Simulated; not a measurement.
# InSb (010): surface energy and levels, part 2 of 3

The task, for InSb: compute energy, relaxation and work function or band edges of the (010) face.

DFT PBEsol, scalar-relativistic, plane waves, PAW.

**4. Single point on the unrelaxed (010) slab**

A dipole layer in the vacuum cancels the field that periodic copies would set up if the slab's two faces differ.

The input, input.yaml:

```yaml
crystal:
  lattice:
    - [4.5964839877, 0.0, 0.0]
    - [0.0, 7.5667297373, 0.0]
    - [0.0, 0.0, 24.2942315795]
  atoms:
    - { symbol: Sb, position: [0.0, 0.6379754088, 0.3087152592] }
    - { symbol: In, position: [0.0, 0.0120245912, 0.3088430864] }
    - { symbol: In, position: [0.5, 0.5120245912, 0.3633500281] }
    - { symbol: Sb, position: [0.5, 0.1379754088, 0.3634778553] }
    - { symbol: Sb, position: [0.5, 0.6379754088, 0.472618702] }
    - { symbol: In, position: [0.5, 0.0120245912, 0.4727465292] }
    - { symbol: In, position: [0.0, 0.5120245912, 0.5272534708] }
    - { symbol: Sb, position: [0.0, 0.1379754088, 0.527381298] }
    - { symbol: Sb, position: [0.0, 0.6379754088, 0.6365221447] }
    - { symbol: In, position: [0.0, 0.0120245912, 0.6366499719] }
    - { symbol: In, position: [0.5, 0.5120245912, 0.6911569136] }
    - { symbol: Sb, position: [0.5, 0.1379754088, 0.6912847408] }
basis:
  ecutwfc: 420
kpoints:
  mp_grid: { grid: [8, 5, 1] }
hamiltonian:
  xc: pbesol
scf:
  occupations: { method: gaussian, width: 0.1 }
output:
  forces: true
  stress: true
  eigenvalues: true
  write_density: true
  write_potential: true
  elf: true
  volumetric_format: npy
efield:
  axis: 3
  dipole_correction: true
  ramp_width: 0.04
```

Command:

```
$ dft run input.yaml --threads 1 --pin off --max-ram 2560MiB --backend cpu --events-out ev --progress --plain --runs-dir out
```

Output:

```text
Warning: RAYON_NUM_THREADS=1 ignored (pool sized by the plan → 1); use --threads N
Engine: dft, x86_64-unknown-linux-gnu
Pseudopotentials: kind: paw
Pseudopotential: Sb, paw, valence charge 15, recommended cutoff 420 eV (normal), Sb.paw
Pseudopotential: In, paw, valence charge 13, recommended cutoff 420 eV (normal), In.paw
Functional definition: PBEsol
  exchange = pbesol_x
  correlation = pbesol_c
Crystal: 12 atoms, lattice volume = 844.962 Å³
Basis set: ecut = 420 eV, 16599 PW (Γ), exchange–correlation on 64×108×360 points (8 copies of the dense FFT grid, shifted against one another)
Bands: 101, of which v1, the nominal top of the filled ones, is band 84 counted from 1 (83 counted from 0)
Symmetry: 2 space group operations
k-points: 15 of 40 (time reversal used)
Non-local potential: Sb, projectors of the file, l = 0: 2, l = 1: 2, l = 2: 2, l = 3: 2
Non-local potential: In, projectors of the file, l = 0: 2, l = 1: 2, l = 2: 2, l = 3: 2
PAW form: soft (Blöchl's): semilocal exchange-correlation on the pseudo side does not see the compensation charge
PAW frozen core: Sb, regenerated for the run's functional, and the local potential with it (the file was generated under x = pbe(κ = 0.804, μ = 0.2195149727645171), c = pbe(β = 0.06672455060314922))
PAW frozen core: In, regenerated for the run's functional, and the local potential with it (the file was generated under x = pbe(κ = 0.804, μ = 0.2195149727645171), c = pbe(β = 0.06672455060314922))
PAW one-centre angular grid: Sb, 590 points (default); XC on 64 Gauss nodes
PAW one-centre angular grid: In, 590 points (default); XC on 64 Gauss nodes
Initial density: superposition of atomic densities (neutral atoms: chi_scale 0, normalization atom), corrected by the library's trained network
Initial wavefunctions: pseudopotential atomic-orbital guess
Functional: x = pbesol(κ = 0.804, μ = 0.12345679012345678), c = pbesol(β = 0.046)
SCF iter   1: F=—  HF=-71598.975717 eV  |F-HF|=—  |Δ(HF+E_count)|=         —  Δρ=2.49e-3  dr2=1.11e-1  ethr=1.77e-3  p=-0.000 e·Å  D=-2.80e-14 V/Å  ΔV_dip=0.00 eV  dr2_dipole=1.57e-9  V_vac-E_F(+/−)=4.43/4.43 eV  ⟨swp⟩=7.1  Hψ=6396  notcnv=0  defer=9
efield: sawtooth ramp at fractional position 0.9800 (placed from the atoms, in the widest stretch of the axis that holds none; the zero of the levels goes with the place), width 0.0400; the density the first Hamiltonian is built on has a dipole p = -0.000 e·Å; the dipole correction subtracts the counter field D = -2.80e-14 V/Å, which shifts the + side's vacuum level by +0.00 eV against the − side's; the planar-averaged density in the ramp window peaks in size at 1.7e-5 e/Å³
preconditioner: auto → LDOS  [insulator: Δε(μ)=0.149 eV  Ē_g=12.788 eV  σ=0.100 eV  W_gap=0.68  n_scr=134 (ndim 8)  ℏωp=13.3 eV  f_vac=0.491  D(μ)=1.00/eV (n_scr^D=2)  ε∞_Penn≈2.1  β→1.0]
SCF iter   2: F=—  HF=-71598.974428 eV  |F-HF|=—  |Δ(HF+E_count)|=   1.29e-3  Δρ=1.83e-3  dr2=1.01e-1  ethr=6.59e-5  p=-0.000 e·Å  D=-5.09e-6 V/Å  ΔV_dip=0.00 eV  dr2_dipole=1.19e-7  V_vac-E_F(+/−)=4.35/4.35 eV  ⟨swp⟩=2.3  Hψ=3132  notcnv=0  defer=145
SCF iter   3: F=—  HF=-71598.948874 eV  |F-HF|=—  |Δ(HF+E_count)|=   2.56e-2  Δρ=3.87e-4  dr2=4.45e-3  ethr=6.04e-5  p=0.000 e·Å  D=4.70e-6 V/Å  ΔV_dip=-0.00 eV  dr2_dipole=1.04e-9  V_vac-E_F(+/−)=4.37/4.37 eV  ⟨swp⟩=2.0  Hψ=2646  notcnv=0  defer=145
SCF iter   4: F=—  HF=-71598.948428 eV  |F-HF|=—  |Δ(HF+E_count)|=   4.46e-4  Δρ=1.44e-4  dr2=4.76e-4  ethr=2.65e-6  p=0.000 e·Å  D=3.47e-7 V/Å  ΔV_dip=-0.00 eV  dr2_dipole=6.78e-11  V_vac-E_F(+/−)=4.36/4.36 eV  ⟨swp⟩=2.0  Hψ=2573  notcnv=0  defer=145
SCF iter   5: F=—  HF=-71598.948388 eV  |F-HF|=—  |Δ(HF+E_count)|=   3.92e-5  Δρ=3.86e-5  dr2=5.30e-5  ethr=2.83e-7  p=0.000 e·Å  D=7.33e-7 V/Å  ΔV_dip=-0.00 eV  dr2_dipole=2.99e-10  V_vac-E_F(+/−)=4.36/4.36 eV  ⟨swp⟩=2.0  Hψ=2575  notcnv=0  defer=145
SCF iter   6: F=—  HF=-71598.948644 eV  |F-HF|=—  |Δ(HF+E_count)|=   2.55e-4  Δρ=1.54e-5  dr2=2.95e-6  ethr=3.16e-8  p=0.000 e·Å  D=3.64e-7 V/Å  ΔV_dip=-0.00 eV  dr2_dipole=4.89e-11  V_vac-E_F(+/−)=4.35/4.35 eV  ⟨swp⟩=2.0  Hψ=1741  notcnv=0  defer=119
SCF iter   7: F=—  HF=-71598.948647 eV  |F-HF|=—  |Δ(HF+E_count)|=   2.82e-6  Δρ=6.17e-6  dr2=1.39e-6  ethr=1.75e-9  p=0.000 e·Å  D=3.11e-7 V/Å  ΔV_dip=-0.00 eV  dr2_dipole=2.48e-12  V_vac-E_F(+/−)=4.35/4.35 eV  ⟨swp⟩=2.0  Hψ=2640  notcnv=0  defer=119
SCF iter   8: F=-71598.948647 eV  HF=-71598.948647 eV  |F-HF|=5.15e-8  |Δ(HF+E_count)|=   5.41e-7  Δρ=2.21e-6  dr2=7.06e-8  ethr=5.95e-11  p=0.000 e·Å  D=6.22e-9 V/Å  ΔV_dip=-0.00 eV  dr2_dipole=4.49e-12  V_vac-E_F(+/−)=4.35/4.35 eV  ⟨swp⟩=18.1  Hψ=13690  notcnv=0
SCF 1 converged in 8 iterations: F = -71598.948647 eV  dr2 = 7.06e-8
WARN: The output density's exchange-correlation potential varies sharply where the density is thin. Do not read a vacuum level from v_tot or v_xc, or from such a field of the output density. On a cell that repeats whose density bears no net charge and no dipole along the vacuum's axis use v_es (v_loc + v_h of the components); under efield.dipole_correction with no amplitude use v_es + v_field, which holds any external_charges[].barrier, or the levels of the report's work_function block, which leave it out; under a non-zero efield.amplitude the vacuum is tilted and has no level; on a cell that repeats and bears such a dipole with no correction it is tilted too, and efield.dipole_correction with no amplitude gives each side of its ramp a level where efield: is served; in a cell that repeats whose density bears a net charge (total_charge, or a fill off its count) it is curved and has none; of a slab under crystal.periodic whose density bears no net charge use v_es, which has a level on each side, short of where the two are joined; of another it falls or rises all the way out and has none; of a slab beside external_charges read slab_vacuum_level instead, which it has where they leave it neutral. The grid or the basis barely resolves most such structure, and the values can differ between equally converged runs; as a rule a tighter scf.convergence.dr2_threshold does not remove it. Where the density itself ripples (under the LDA too) a higher basis.ecutwfc lessens it. The files hold the spikes' plane waves up to the density's cutoff. Files: v_tot_of_output_density and the like, and their columns of v_z.tsv (output.write_potential); v_xc_of_output_density and the like, and their columns of v_comp_z.tsv (output.write_potential_components). Measured: with its Gaussian average of σ = 0.25 Å subtracted twice, the exchange-correlation potential is over 0.1 eV at 706 of the grid points where the equally averaged density (valence and model cores) is under 1e-3 e/Å³, and 0.456 eV at the most among them, at an averaged density of 3.0e-8 e/Å³. The input density's (outcome.potential() and, of a run that writes arrays, v_tot and v_xc) is over 0.1 eV, so measured, at 7 points of its own thin density, 0.112 eV at the most. See output.write_potential in the manual, Limitations
SCF converged after 8 iterations
Free energy (F): -71598.948647 eV
Harris-Foulkes:  -71598.948647 eV  (|F-HF|=5.15e-8)
Internal energy: -71598.940800 eV  (E = F + TS)
E sigma→0 (E₀):  -71598.944724 eV
Entropy (-TS):   -0.007847 eV (-0.654 meV/atom)
Fermi energy:    1.255350 eV
Dipole field:    D = -0.000001 V/Å  (p = -0.000006 e·Å, saw-weighted, corrected)
Work function:   Φ+ = 4.3545 eV   Φ− = 4.3544 eV
Levels:          The Fermi level and band energies are counted from a zero that moves with the ramp; work functions are not
--- Per-component energies (eV) ---
  E_band       = -2581.541985
  E_kinetic    = 2700.141203
  E_local      = -100679.992406  (includes V_loc(G=0)·N_el)
  E_nonlocal   = 4395.815901
  E_hartree    = 48480.091161
  E_xc         = -2100.804249
  E_vxc        = -1172.290842  (∫ρ·V_xc dr)
  E_paw        = -51503.657925  (= ΣΔE_a)
  E_vpaw       = -4785.395681  (= ΣTr[D̂ρ^β])
  E_aug_tail   = 0.000141  (compensation charges beyond the density's cutoff)
  E_efield     = 0.000000  (sawtooth field / dipole correction)
  E_vefield    = 0.000000  (∫n·V_field dr)
  E_ewald      = 27106.058816
  E_core_change = 3.406557  (= ΣΔE_core)
  E_smearing   = -0.007847  (= −TS)
  E_closure    = -0.000000  (closes the sum)
  Σ components = -71598.948647   (vs F -71598.948647, Δ=0.00e0)
--- Forces (eV/Å), atoms counted from 1 ---
  atom   1  Sb     0.00000000    -0.06561386    -0.42310833
  atom   2  In     0.00000000    -0.66295015     0.76716684
  atom   3  In     0.00000000     0.42188736    -0.14403929
  atom   4  Sb     0.00000000     0.40833127    -0.51658657
  atom   5  Sb     0.00000000     0.02911476     0.23115941
  atom   6  In     0.00000000    -0.13079972     0.19327531
  atom   7  In     0.00000000    -0.13079799    -0.19327507
  atom   8  Sb     0.00000000     0.02911299    -0.23115678
  atom   9  Sb     0.00000000     0.40833163     0.51658478
  atom  10  In     0.00000000     0.42188748     0.14403735
  atom  11  In     0.00000000    -0.66294898    -0.76716550
  atom  12  Sb     0.00000000    -0.06561655     0.42310718
  max |Σ_I F_I| component: 6.17e-5 eV/Å
--- Stress (GPa, compression-positive) ---
       -0.026225       0.000000       0.000000
        0.000000      -0.677486       0.000000
        0.000000       0.000000       0.118686
  P = ⅓ Tr σ = -0.1950 GPa (-1.950 kbar)
--- Band table (eV; the first three rows and the last of 15) ---
  k-point 0: bands = ["-27.5251", "-27.5251", "-27.5225", "-27.5225", "-27.5000", "-27.5000", "-27.4949", "-27.4949", "-27.4843", "-27.4843", "-27.3338", "-27.3336", "-27.3299", "-27.3293", "-27.3224", "-27.3221", "-27.3103", "-27.3102", "-27.3088", "-27.3076", "-26.8972", "-26.8972", "-26.8956", "-26.8956", "-26.8309", "-26.8309", "-26.7875", "-26.7875", "-26.7805", "-26.7805", "-13.5631", "-13.5630", "-13.5465", "-13.5465", "-13.5306", "-13.5304", "-13.4620", "-13.4620", "-13.4332", "-13.4332", "-13.4179", "-13.4076", "-13.3778", "-13.3514", "-13.3502", "-13.3419", "-13.2998", "-13.2957", "-13.2926", "-13.2772", "-13.1601", "-13.1568", "-13.1395", "-13.1393", "-13.1083", "-13.1082", "-13.0634", "-13.0632", "-13.0510", "-13.0510", "-9.3044", "-8.8394", "-8.3205", "-7.9808", "-7.4890", "-7.2860", "-4.5526", "-4.2896", "-4.2592", "-3.1854", "-2.0325", "-1.6704", "-1.5242", "-0.8422", "-0.4142", "-0.2781", "-0.1518", "0.0200", "0.0430", "0.4109", "0.7376", "0.7841", "0.9042", "1.2344", "1.3702", "1.9130", "2.4056", "2.4695", "2.6549", "2.9048", "3.4124", "3.4604", "4.3058", "4.4334", "4.4877", "4.6545", "4.8462", "4.8572", "5.0105", "5.1742", "5.4861"]
  k-point 1: bands = ["-27.5251", "-27.5251", "-27.5225", "-27.5225", "-27.5000", "-27.5000", "-27.4949", "-27.4949", "-27.4843", "-27.4843", "-27.3338", "-27.3336", "-27.3298", "-27.3293", "-27.3223", "-27.3221", "-27.3102", "-27.3102", "-27.3087", "-27.3077", "-26.8972", "-26.8972", "-26.8956", "-26.8956", "-26.8309", "-26.8309", "-26.7875", "-26.7875", "-26.7805", "-26.7805", "-13.5631", "-13.5630", "-13.5465", "-13.5465", "-13.5304", "-13.5303", "-13.4620", "-13.4620", "-13.4331", "-13.4331", "-13.4163", "-13.4081", "-13.3758", "-13.3532", "-13.3505", "-13.3428", "-13.2992", "-13.2960", "-13.2912", "-13.2787", "-13.1599", "-13.1572", "-13.1397", "-13.1395", "-13.1083", "-13.1083", "-13.0634", "-13.0632", "-13.0511", "-13.0510", "-9.2201", "-8.7744", "-8.2805", "-8.1555", "-7.6266", "-7.3944", "-4.4650", "-4.0087", "-3.9432", "-3.3935", "-2.0279", "-1.7244", "-1.3596", "-0.7568", "-0.7220", "-0.3442", "-0.0903", "-0.0049", "0.0849", "0.2646", "0.6810", "0.7674", "0.9625", "1.0900", "1.5164", "1.9029", "2.3332", "2.3592", "2.7119", "2.7144", "3.3211", "3.5301", "4.3055", "4.3436", "4.4769", "4.5006", "4.9006", "5.0939", "5.2579", "5.3254", "5.4296"]
  k-point 2: bands = ["-27.5251", "-27.5251", "-27.5225", "-27.5225", "-27.5000", "-27.5000", "-27.4949", "-27.4949", "-27.4843", "-27.4843", "-27.3337", "-27.3336", "-27.3296", "-27.3295", "-27.3223", "-27.3222", "-27.3102", "-27.3102", "-27.3084", "-27.3080", "-26.8972", "-26.8972", "-26.8956", "-26.8956", "-26.8309", "-26.8309", "-26.7875", "-26.7875", "-26.7805", "-26.7805", "-13.5630", "-13.5630", "-13.5465", "-13.5465", "-13.5301", "-13.5301", "-13.4619", "-13.4619", "-13.4330", "-13.4330", "-13.4128", "-13.4098", "-13.3697", "-13.3609", "-13.3481", "-13.3452", "-13.2979", "-13.2967", "-13.2874", "-13.2826", "-13.1593", "-13.1583", "-13.1399", "-13.1398", "-13.1084", "-13.1084", "-13.0634", "-13.0633", "-13.0512", "-13.0512", "-8.9820", "-8.7019", "-8.4106", "-8.2763", "-7.7846", "-7.6303", "-4.2202", "-3.8477", "-3.3801", "-3.0765", "-2.6708", "-1.9411", "-1.0244", "-0.7998", "-0.5206", "-0.2602", "-0.2220", "-0.0696", "0.0495", "0.1696", "0.5028", "0.5800", "0.7812", "0.8407", "1.5639", "1.7876", "2.2988", "2.5141", "2.8370", "2.8461", "3.3600", "3.5709", "3.9247", "4.0469", "4.3118", "4.7879", "4.8890", "4.9176", "5.3812", "5.4253", "5.6621"]
  k-point 14: bands = ["-27.5242", "-27.5242", "-27.5232", "-27.5232", "-27.4996", "-27.4996", "-27.4941", "-27.4941", "-27.4847", "-27.4847", "-27.3344", "-27.3344", "-27.3277", "-27.3277", "-27.3222", "-27.3222", "-27.3100", "-27.3100", "-27.3086", "-27.3086", "-26.8979", "-26.8979", "-26.8945", "-26.8945", "-26.8307", "-26.8307", "-26.7879", "-26.7879", "-26.7796", "-26.7796", "-13.5892", "-13.5892", "-13.5427", "-13.5427", "-13.5130", "-13.5130", "-13.4502", "-13.4502", "-13.4452", "-13.4452", "-13.4115", "-13.4115", "-13.3757", "-13.3757", "-13.3393", "-13.3393", "-13.2940", "-13.2940", "-13.2854", "-13.2854", "-13.1465", "-13.1465", "-13.1385", "-13.1384", "-13.1173", "-13.1173", "-13.0596", "-13.0596", "-13.0542", "-13.0542", "-8.0669", "-8.0669", "-7.8139", "-7.8139", "-7.1957", "-7.1957", "-4.4498", "-4.4498", "-4.3670", "-4.3670", "-4.0733", "-4.0732", "-1.2496", "-1.2496", "-0.9122", "-0.9122", "-0.7716", "-0.7716", "-0.4160", "-0.4160", "-0.2265", "-0.2265", "0.6607", "0.6607", "1.3451", "1.3451", "2.4793", "2.4793", "2.9925", "2.9925", "3.7179", "3.7179", "4.1038", "4.1038", "4.4642", "4.4642", "5.3832", "5.3832", "5.6791", "5.6791", "6.2431"]
```

It took 1.9 min on 1 thread of Oxide Virtual Turin-like (Zen 5), shared host; peak memory 1.4 GiB.

This gives work function 4.35 eV; gap on the mesh 0.11 eV, too small against the smearing to count.

Plane-averaged electrostatic potential energy of an electron across the slab, counted from the Fermi level:

z (Å), V (eV) and a bar:
```
     1.62       4.35 ##############################
     2.16       4.35 ##############################
     2.43       4.35 ##############################
     2.97       4.35 ##############################
     3.24       4.35 ##############################
     3.78       4.35 ##############################
     4.32       4.34 ##############################
     4.59       4.33 ##############################
     5.13       4.27 ##############################
     5.40       4.19 ##############################
     5.94       3.75 ############################
     6.48       2.03 #######################
     6.75      -0.12 #################
     7.29      -3.98 #####
     7.56      -4.79 ###
     8.10      -5.62 
     8.37      -5.45 #
     8.91      -4.48 ###
     9.45      -1.41 #############
     9.72       0.87 ####################
    10.26       2.35 ########################
    10.53       1.28 #####################
    11.07      -3.05 ########
    11.61      -5.02 ##
    11.88      -5.42 #
    12.42      -5.42 #
    12.69      -5.02 ##
    13.23      -3.05 ########
    13.77       1.29 #####################
    14.04       2.35 ########################
    14.58       0.87 ####################
    14.85      -1.41 #############
    15.39      -4.48 ###
    15.93      -5.45 #
    16.20      -5.62 
    16.74      -4.79 ###
    17.01      -3.98 #####
    17.55      -0.12 #################
    17.82       2.03 #######################
    18.36       3.75 ############################
    18.90       4.20 ##############################
    19.17       4.27 ##############################
    19.71       4.33 ##############################
    19.98       4.34 ##############################
    20.52       4.35 ##############################
    21.06       4.35 ##############################
    21.32       4.35 ##############################
    21.86       4.35 ##############################
    22.13       4.35 ##############################
    22.67       4.35 ##############################
```

Density in a lattice plane of the grid's cell (edges 7.57 and 24.29 Å, at 0.000 of the third edge), which holds Sb and In.

Ten even steps from '0' (0.00 e/Å³) to '9' (15.78 e/Å³):
```
00000000
00000000
00000000
00000000
00000000
00000000
50000700
00000000
02002000
01001000
00000000
00000000
00000000
60000900
00000000
00000000
00000000
00000000
00000000
00000000
```
Columns run along the first of these edges and rows up along the second, over one cell in 8 and 20 even steps from the bottom left corner. Atoms in the plane (fractional): Sb at (0.64, 0.31), In at (0.01, 0.31), In at (0.51, 0.53), Sb at (0.14, 0.53), Sb at (0.64, 0.64), In at (0.01, 0.64).

ELF in the same plane.

Ten even steps from ' ' (0.00) to '@' (0.83):
```
                
                
                
                
                
::::    --++--..
  --....==  ==--
::--::..##==++--
**..++--..--....
++::++--::::..  
..::..  ..      
          ....  
--::    ++==**--
  --::..++  ----
----  ::@@@@##==
..      ++++::  
                
                
                
                
```
Columns run along the first of these edges and rows up along the second, over one cell in 8 and 20 even steps from the bottom left corner. Atoms in the plane (fractional): Sb at (0.64, 0.31), In at (0.01, 0.31), In at (0.51, 0.53), Sb at (0.14, 0.53), Sb at (0.64, 0.64), In at (0.01, 0.64).

Both are smooth fields of the valence electrons: close to the nuclei they are not physical.

The highest ELF values outside the cores: 0.85 beside Sb, off the lines to its neighbours, 1.7 Å from Sb; 0.66 on the Sb–In line, 1.4 Å from Sb; 0.65 between the atoms, 1.4 Å from Sb.

(Continued in part 3 of 3.)
